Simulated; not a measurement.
**ZrS: how the settings move a relaxation**

How sensitive is a relaxation of ZrS to its settings? A reference run comes first, then one run with altered input.

The COD entry's cell or inner coordinates are ideal or old and differ from later refinements, so a difference from it is no clean test against experiment.

Computed with an electronic-structure code (reference: DFT, PBE, all-electron LAPW, scalar-relativistic, unless a step's input says otherwise).

1 further run of the same task is left out (it didn't finish).

### Step 1. The structure to begin with

The structure is cubic, space group Fm-3m (No. 225). Conventional cell: a = 5.250 Å, b = 5.250 Å, c = 5.250 Å, α = 90.00°, β = 90.00°, γ = 90.00°. Around Zr (site symmetry m-3m) lie 6 S at 2.62 Å. S (site symmetry m-3m) has 6 Zr at 2.62 Å as nearest neighbours.

Coordinates:

```cif
data_structure
_symmetry_space_group_name_H-M 'P 1'
_symmetry_Int_Tables_number 1
_cell_length_a 3.7123
_cell_length_b 3.7123
_cell_length_c 3.7123
_cell_angle_alpha 60.000
_cell_angle_beta 60.000
_cell_angle_gamma 60.000
_cell_volume 36.18
loop_
_atom_site_label
_atom_site_type_symbol
_atom_site_fract_x
_atom_site_fract_y
_atom_site_fract_z
_atom_site_occupancy
Zr1 Zr 0.00000 0.00000 0.00000 1
S1 S 0.50000 0.50000 0.50000 1
```

### Step 2. Baseline

input.yaml

```yaml
crystal:
  lattice:
    - [0.0, 2.625, 2.625]
    - [2.625, 0.0, 2.625]
    - [2.625, 2.625, 0.0]
  atoms:
    - { symbol: Zr, position: [0.0, 0.0, 0.0] }
    - { symbol: S, position: [0.5, 0.5, 0.5] }
kpoints:
  mp_grid: { grid: [8, 8, 8] }
scf:
  occupations: { method: fermi_dirac, width: 0.02 }
hamiltonian:
  xc: pbe
  pseudopotentials: { kind: all_electron, lapw: { basis_error: 0.001 } }
output:
  forces: true
  stress: true
relax:
  f_tol: 0.005
  max_steps: 80
  cell: {}
```

Launch:

```sh
dft run input.yaml --threads 1 --pin off --max-ram 2048MiB --backend cpu --events-out ev --progress --plain --runs-dir out
```

Excerpt of the output:

```text
[...]
Basis set: ecut = 223.81240208834663 eV, 283 PW (Γ), exchange–correlation at level 2
[...]
k-points: 29 of 512
[...]
SCF iter   1: F=—  HF=-108792.705322 eV  |F-HF|=—  |Δ(HF+E_count)|=         —  Δρ=2.59e-2  dr2=4.44e-1  ethr=1.05e-3  ⟨swp⟩=2.0  Hψ=4807  notcnv=0
preconditioner: auto → Kerker (q_TF=auto, 2.797 Å⁻¹)  [metal: Δε(μ)=0.022 eV  Ē_g=9.652 eV  σ=0.020 eV  W_gap=0.26  n_scr=14 (ndim 8)  ℏωp=19.5 eV  f_vac=0.000  D(μ)=2.32/eV (n_scr^D=26)]
SCF iter   2: F=—  HF=-108792.579454 eV  |F-HF|=—  |Δ(HF+E_count)|=   1.26e-1  Δρ=1.36e-2  dr2=1.22e-1  ethr=1.05e-3  ⟨swp⟩=2.0  Hψ=2400  notcnv=0
[...]
relax step   1: F+E_penalty+E_count = -108792.56551049 eV  Δ(F+E_penalty+E_count) = +0.000e0 eV  max|allowed force component| = 1.759e-30 eV/Å  Δτ_max = 0.0000 Å  P = -1.737 GPa  Ω = 36.176 Å³  (7 SCF iters, accepted)
[...]
Basis set: ecut = 227.0136809461488 eV, 283 PW (Γ), exchange–correlation at level 2
[...]
relax step   2: F+E_penalty+E_count = -108792.56719422 eV  Δ(F+E_penalty+E_count) = -1.684e-3 eV  max|allowed force component| = 4.602e-31 eV/Å  Δτ_max = 0.0000 Å  P = +1.084 GPa  Ω = 35.413 Å³  (5 SCF iters, accepted)
[...]
Basis set: ecut = 225.78605654949868 eV, 283 PW (Γ), exchange–correlation at level 2
[...]
relax step   3: F+E_penalty+E_count = -108792.56814313 eV  Δ(F+E_penalty+E_count) = -9.489e-4 eV  max|allowed force component| = 5.259e-31 eV/Å  Δτ_max = 0.0000 Å  P = -0.025 GPa  Ω = 35.702 Å³  (4 SCF iters, accepted)
[...]
SCF iter   1: F=—  HF=-108792.568141 eV  |F-HF|=—  |Δ(HF+E_count)|=         —  Δρ=1.00e-5  dr2=4.26e-8  ethr=1.06e-10  ⟨swp⟩=3.3  Hψ=3865  notcnv=0
[...]
SCF iter   2: F=-108792.568144 eV  HF=-108792.568144 eV  |F-HF|=1.18e-9  |Δ(HF+E_count)|=   2.59e-6  Δρ=3.85e-6  dr2=4.49e-9  ethr=1.02e-10  ⟨swp⟩=3.0  Hψ=2447  notcnv=0
[...]
relax step   4: F+E_penalty+E_count = -108792.56814356 eV  Δ(F+E_penalty+E_count) = -4.275e-7 eV  max|allowed force component| = 9.696e-31 eV/Å  Δτ_max = 0.0000 Å  P = -0.025 GPa  Ω = 35.702 Å³  stress off target by 2.49e-2 GPa  SCF on the basis re-selected at
[...]
SCF converged after 2 iterations
Free energy (F): -108792.568144 eV
[...]
E sigma→0 (E₀):  -108792.567258 eV
[...]
Fermi energy:    16.526141 eV
[...]
  P = ⅓ Tr σ = -0.0249 GPa (-0.249 kbar)
--- Relaxed structure (3 steps of the walk, 3 accepted, 1 SCFs on fresh bases) ---
[...]
```

Run time: 6 s. Hardware: 1 thread of AMD EPYC 9R45 (Zen 5), shared host.

### Step 3. Changing settings: preconditioner kerker_dos

input.yaml, as its differences from that of step 2:

```diff
@@ -12,2 +12,3 @@
   occupations: { method: fermi_dirac, width: 0.02 }
+  mixing: { preconditioner: kerker_dos }
 hamiltonian:
```

Launch:

```sh
dft run input.yaml --threads 1 --pin off --max-ram 2048MiB --backend cpu --events-out ev --progress --plain --runs-dir out
```

The log of the run:

```text
LAPW: plane waves up to 7.664 Å⁻¹, error target 1.0e-3 eV per atom; small_component_spin mean_spin; S in spheres of 1.150 Å, 14 of its electrons in bands, Dirac shells []; Zr in spheres of 1.397 Å, 28 of its electrons in bands, Dirac shells []
Engine: dft
Pseudopotentials: kind: all_electron
Pseudopotential: Zr, LAPW, valence charge 28, Koelling and Harmon's equation, gaussian nucleus
Pseudopotential: S, LAPW, valence charge 14, Koelling and Harmon's equation, gaussian nucleus
Functional definition: PBE
  parameter kappa = 0.804
  parameter beta = 0.06672455060314922
  exchange = pbe_x(kappa = kappa, mu = beta*pi^2/3)
  correlation = pbe_c(beta = beta)
Crystal: 2 atoms, lattice volume = 36.176 Å³
Basis set: ecut = 223.81240208834663 eV, 283 PW (Γ), exchange–correlation at level 2
Bands: 26, of which v1, the nominal top of the filled ones, is band 21 counted from 1 (20 counted from 0)
Symmetry: 48 space group operations
Space group: Fm-3m (ITA 225), of the structure as read, at distance tolerance 3.3e-5 Å
k-points: 29 of 512
Non-local potential: Zr, projectors of the file, none
Non-local potential: S, projectors of the file, none
Initial density: superposition of atomic densities (chi_scale 0.1, normalization cell, long waves kept (reshape's long-wave potential 0.00 eV rms))
Initial wavefunctions: plane waves of lowest kinetic energy (no species holds an atomic orbital)
Functional: x = pbe(κ = 0.804, μ = 0.2195149727645171), c = pbe(β = 0.06672455060314922)
iter 1 solved again at ethr=1.05e-3 eV; its pass at ethr=1.00e-1 eV (dr2=4.43e-1 eV) is discarded
SCF iter   1: F=—  HF=-108792.705322 eV  |F-HF|=—  |Δ(HF+E_count)|=         —  Δρ=2.59e-2  dr2=4.44e-1  ethr=1.05e-3  ⟨swp⟩=2.0  Hψ=4807  notcnv=0
SCF iter   2: F=—  HF=-108792.590829 eV  |F-HF|=—  |Δ(HF+E_count)|=   1.14e-1  Δρ=1.59e-2  dr2=1.69e-1  ethr=1.05e-3  ⟨swp⟩=2.0  Hψ=2400  notcnv=0
SCF iter   3: F=—  HF=-108792.568930 eV  |F-HF|=—  |Δ(HF+E_count)|=   2.19e-2  Δρ=8.70e-3  dr2=5.17e-2  ethr=4.02e-4  ⟨swp⟩=2.0  Hψ=2313  notcnv=0
iter 4 solved again at ethr=1.32e-6 eV; its pass at ethr=1.23e-4 eV (dr2=5.55e-4 eV) is discarded
SCF iter   4: F=—  HF=-108792.566868 eV  |F-HF|=—  |Δ(HF+E_count)|=         —  Δρ=1.54e-3  dr2=5.56e-4  ethr=1.32e-6  ⟨swp⟩=2.0  Hψ=3948  notcnv=0
the basis was enlarged: its passes take 218.6 KiB over the memory plan, 1 of 1 planned eigensolver slots
SCF iter   5: F=—  HF=-108792.565489 eV  |F-HF|=—  |Δ(HF+E_count)|=   1.38e-3  Δρ=4.16e-4  dr2=4.10e-5  ethr=1.32e-6  ⟨swp⟩=2.8  Hψ=2322  notcnv=0
SCF iter   6: F=—  HF=-108792.565509 eV  |F-HF|=—  |Δ(HF+E_count)|=   1.98e-5  Δρ=1.60e-4  dr2=1.06e-5  ethr=9.77e-8  ⟨swp⟩=2.4  Hψ=2276  notcnv=0
SCF iter   7: F=—  HF=-108792.565511 eV  |F-HF|=—  |Δ(HF+E_count)|=   2.48e-6  Δρ=4.63e-5  dr2=1.26e-6  ethr=2.53e-8  ⟨swp⟩=3.0  Hψ=2329  notcnv=0
SCF iter   8: F=—  HF=-108792.565510 eV  |F-HF|=—  |Δ(HF+E_count)|=   5.56e-7  Δρ=1.43e-5  dr2=1.00e-7  ethr=3.00e-9  ⟨swp⟩=2.1  Hψ=2270  notcnv=0
SCF iter   9: F=-108792.565510 eV  HF=-108792.565510 eV  |F-HF|=1.13e-8  |Δ(HF+E_count)|=  2.91e-10  Δρ=4.27e-6  dr2=1.21e-8  ethr=2.38e-10  ⟨swp⟩=2.2  Hψ=2278  notcnv=0
SCF 1 converged in 9 iterations: F = -108792.565510 eV  dr2 = 1.21e-8
relax step   1: F+E_penalty+E_count = -108792.56551048 eV  Δ(F+E_penalty+E_count) = +0.000e0 eV  max|allowed force component| = 1.545e-30 eV/Å  Δτ_max = 0.0000 Å  P = -1.737 GPa  Ω = 36.176 Å³  (9 SCF iters, accepted)
Crystal: 2 atoms, lattice volume = 35.413 Å³
Basis set: ecut = 227.0138136672609 eV, 283 PW (Γ), exchange–correlation at level 2
Initial density: handed on by an earlier stage of this run
Initial wavefunctions: those handed on with the density
iter 1 solved again at ethr=1.04e-7 eV; its pass at ethr=1.00e-1 eV (dr2=4.38e-5 eV) is discarded
SCF iter   1: F=—  HF=-108792.567208 eV  |F-HF|=—  |Δ(HF+E_count)|=         —  Δρ=3.16e-4  dr2=5.13e-5  ethr=1.04e-7  ⟨swp⟩=4.4  Hψ=4077  notcnv=0
SCF iter   2: F=—  HF=-108792.567194 eV  |F-HF|=—  |Δ(HF+E_count)|=   1.39e-5  Δρ=1.64e-4  dr2=1.40e-5  ethr=1.04e-7  ⟨swp⟩=2.0  Hψ=2256  notcnv=0
SCF iter   3: F=—  HF=-108792.567194 eV  |F-HF|=—  |Δ(HF+E_count)|=   2.66e-8  Δρ=9.94e-5  dr2=5.78e-6  ethr=3.33e-8  ⟨swp⟩=2.0  Hψ=2256  notcnv=0
iter 4 solved again at ethr=8.93e-10 eV; its pass at ethr=1.38e-8 eV (dr2=3.75e-7 eV) is discarded
SCF iter   4: F=—  HF=-108792.567194 eV  |F-HF|=—  |Δ(HF+E_count)|=   1.40e-7  Δρ=2.74e-5  dr2=3.75e-7  ethr=8.93e-10  ⟨swp⟩=2.0  Hψ=3805  notcnv=0
SCF iter   5: F=-108792.567194 eV  HF=-108792.567194 eV  |F-HF|=3.30e-9  |Δ(HF+E_count)|=   4.27e-8  Δρ=6.23e-6  dr2=1.36e-8  ethr=8.93e-10  ⟨swp⟩=2.0  Hψ=2256  notcnv=0
SCF 2 converged in 5 iterations: F = -108792.567194 eV  dr2 = 1.36e-8
relax step   2: F+E_penalty+E_count = -108792.56719401 eV  Δ(F+E_penalty+E_count) = -1.684e-3 eV  max|allowed force component| = 1.118e-30 eV/Å  Δτ_max = 0.0000 Å  P = +1.084 GPa  Ω = 35.413 Å³  (5 SCF iters, accepted)
Crystal: 2 atoms, lattice volume = 35.702 Å³
Basis set: ecut = 225.78611303303302 eV, 283 PW (Γ), exchange–correlation at level 2
iter 1 solved again at ethr=1.61e-8 eV; its pass at ethr=1.00e-1 eV (dr2=6.75e-6 eV) is discarded
SCF iter   1: F=—  HF=-108792.568143 eV  |F-HF|=—  |Δ(HF+E_count)|=         —  Δρ=1.19e-4  dr2=7.20e-6  ethr=1.61e-8  ⟨swp⟩=5.0  Hψ=4090  notcnv=0
SCF iter   2: F=—  HF=-108792.568143 eV  |F-HF|=—  |Δ(HF+E_count)|=   1.12e-7  Δρ=6.12e-5  dr2=1.93e-6  ethr=1.61e-8  ⟨swp⟩=2.0  Hψ=2256  notcnv=0
SCF iter   3: F=—  HF=-108792.568143 eV  |F-HF|=—  |Δ(HF+E_count)|=   5.14e-9  Δρ=3.71e-5  dr2=8.11e-7  ethr=4.60e-9  ⟨swp⟩=2.0  Hψ=2256  notcnv=0
iter 4 solved again at ethr=1.37e-10 eV; its pass at ethr=1.93e-9 eV (dr2=5.75e-8 eV) is discarded
SCF iter   4: F=-108792.568143 eV  HF=-108792.568143 eV  |F-HF|=1.40e-9  |Δ(HF+E_count)|=   1.62e-8  Δρ=1.05e-5  dr2=5.75e-8  ethr=1.37e-10  ⟨swp⟩=2.0  Hψ=3805  notcnv=0
SCF 3 converged in 4 iterations: F = -108792.568143 eV  dr2 = 5.75e-8
relax step   3: F+E_penalty+E_count = -108792.56814314 eV  Δ(F+E_penalty+E_count) = -9.491e-4 eV  max|allowed force component| = 6.048e-30 eV/Å  Δτ_max = 0.0000 Å  P = -0.025 GPa  Ω = 35.702 Å³  (4 SCF iters, accepted)
iter 1 solved again at ethr=7.71e-11 eV; its pass at ethr=1.00e-1 eV (dr2=3.24e-8 eV) is discarded
SCF iter   1: F=—  HF=-108792.568141 eV  |F-HF|=—  |Δ(HF+E_count)|=         —  Δρ=8.24e-6  dr2=3.19e-8  ethr=7.71e-11  ⟨swp⟩=3.9  Hψ=3925  notcnv=0
SCF iter   2: F=-108792.568144 eV  HF=-108792.568144 eV  |F-HF|=1.44e-9  |Δ(HF+E_count)|=   2.60e-6  Δρ=6.40e-6  dr2=2.11e-8  ethr=7.61e-11  ⟨swp⟩=3.0  Hψ=2440  notcnv=0
SCF 4 converged in 2 iterations: F = -108792.568144 eV  dr2 = 2.11e-8
relax step   4: F+E_penalty+E_count = -108792.56814356 eV  Δ(F+E_penalty+E_count) = -4.186e-7 eV  max|allowed force component| = 3.944e-30 eV/Å  Δτ_max = 0.0000 Å  P = -0.025 GPa  Ω = 35.702 Å³  stress off target by 2.49e-2 GPa  SCF on the basis re-selected at this cell (its energy is not comparable with the rows above)  (2 SCF iters)
basis re-selected at this cell: Δ(F+E_penalty+E_count) = -4.186e-7 eV, ΔP = -0.000 GPa vs the last step (what re-selecting the basis moved, after the strain that the cell walked since its last selection, with what the two solves' SCF thresholds leave and, on support functions, any second-order correction that the steps lacked; it is no measure of the basis error at this ecutwfc). This SCF's stress stands 2.49e-2 GPa from its target on what of the cell is left free (relax.cell.stress_tol is 5.00e-2 GPa) and its largest allowed force component is 3.94e-30 eV/Å (relax.f_tol is 5.00e-3 eV/Å): within both
SCF converged after 2 iterations
Free energy (F): -108792.568144 eV
Harris-Foulkes:  -108792.568144 eV  (|F-HF|=1.44e-9)
Internal energy: -108792.566372 eV  (E = F + TS)
E sigma→0 (E₀):  -108792.567258 eV
Entropy (-TS):   -0.001771 eV (-0.886 meV/atom)
Fermi energy:    16.526192 eV
--- Per-component energies (eV) ---
  E_band       = -4549.291007
  E_kinetic    = 112061.277209
  E_xc         = -3811.712545
  E_electrostatic = -217042.131036  (all electrons and nuclei)
  E_smearing   = -0.001771  (= −TS)
  E_closure    = 0.000000  (closes the sum)
  E_atoms      = -108778.393982  (free atoms, spherical and without spin; not in F)
  Σ components = -108792.568144   (vs F -108792.568144, Δ=0.00e0)
  Basis errors (estimates in eV, not in F): energy 3.6e-4 per atom: plane waves 3.3e-4 (1.9e-4 summed), levels above the bands 2.9e-44, relativity 7.3e-8, radial functions 3.0e-5, core shells 8.1e-7; eigenvalues (radial functions only) 1.1e-6; not estimated: angular momenta, meshes, grids; target (lapw.basis_error) 1.0e-3; muffin-tin radii S 1.145 Å, Zr 1.391 Å
--- Forces (eV/Å), atoms counted from 1 ---
  atom   1  Zr     0.00000000    -0.00000000     0.00000000
  atom   2  S     -0.00000000     0.00000000    -0.00000000
  max |Σ_I F_I| component: 5.78e-30 eV/Å
--- Stress (GPa, compression-positive) ---
       -0.024896      -0.000000      -0.000000
       -0.000000      -0.024896      -0.000000
       -0.000000      -0.000000      -0.024896
  P = ⅓ Tr σ = -0.0249 GPa (-0.249 kbar)
--- Relaxed structure (3 steps of the walk, 3 accepted, 1 SCFs on fresh bases) ---
  F+E_penalty+E_count = -108792.56814356 eV   max|allowed force component| = 3.944e-30 eV/Å   (the final SCF, on the basis selected at the relaxed cell)
  cell:  # Å, volume = 35.7025 Å³
    - [3.056941801704598e-34, 2.6135015882117543, 2.6135015882117543]
    - [2.6135015882117543, 2.547686016447792e-35, 2.6135015882117543]
    - [2.6135015882117543, 2.6135015882117543, 2.03786739512548e-34]
  atoms:
    - { symbol: Zr, position: [-7.260450187172995e-36, 3.821289572183646e-37, 1.2610255588248303e-35] }
    - { symbol: S, position: [0.5000000000000001, 0.5000000000000001, 0.5000000000000001] }
```

Wall time 6.8 s (1 thread of AMD EPYC 9R45 (Zen 5), shared host).

The changed mixing doesn't alter the result here (within 0.5 meV/atom). Cost: 20 SCF cycles against 18.

### Step 4. All runs together

```csv
run,ending,energy change,pressure (GPa),gap (eV),force (eV/Å),cycles,time
reference,converged,0,0.0,0.00,0.00,18,6 s
1: preconditioner kerker_dos,converged,0.0 meV/atom,0.0,0.00,0.00,20,6.8 s
```

**Reading.** Same state: the changed mixing leaves the energy within 0.5 meV/atom. Cost: 20 SCF cycles against 18.
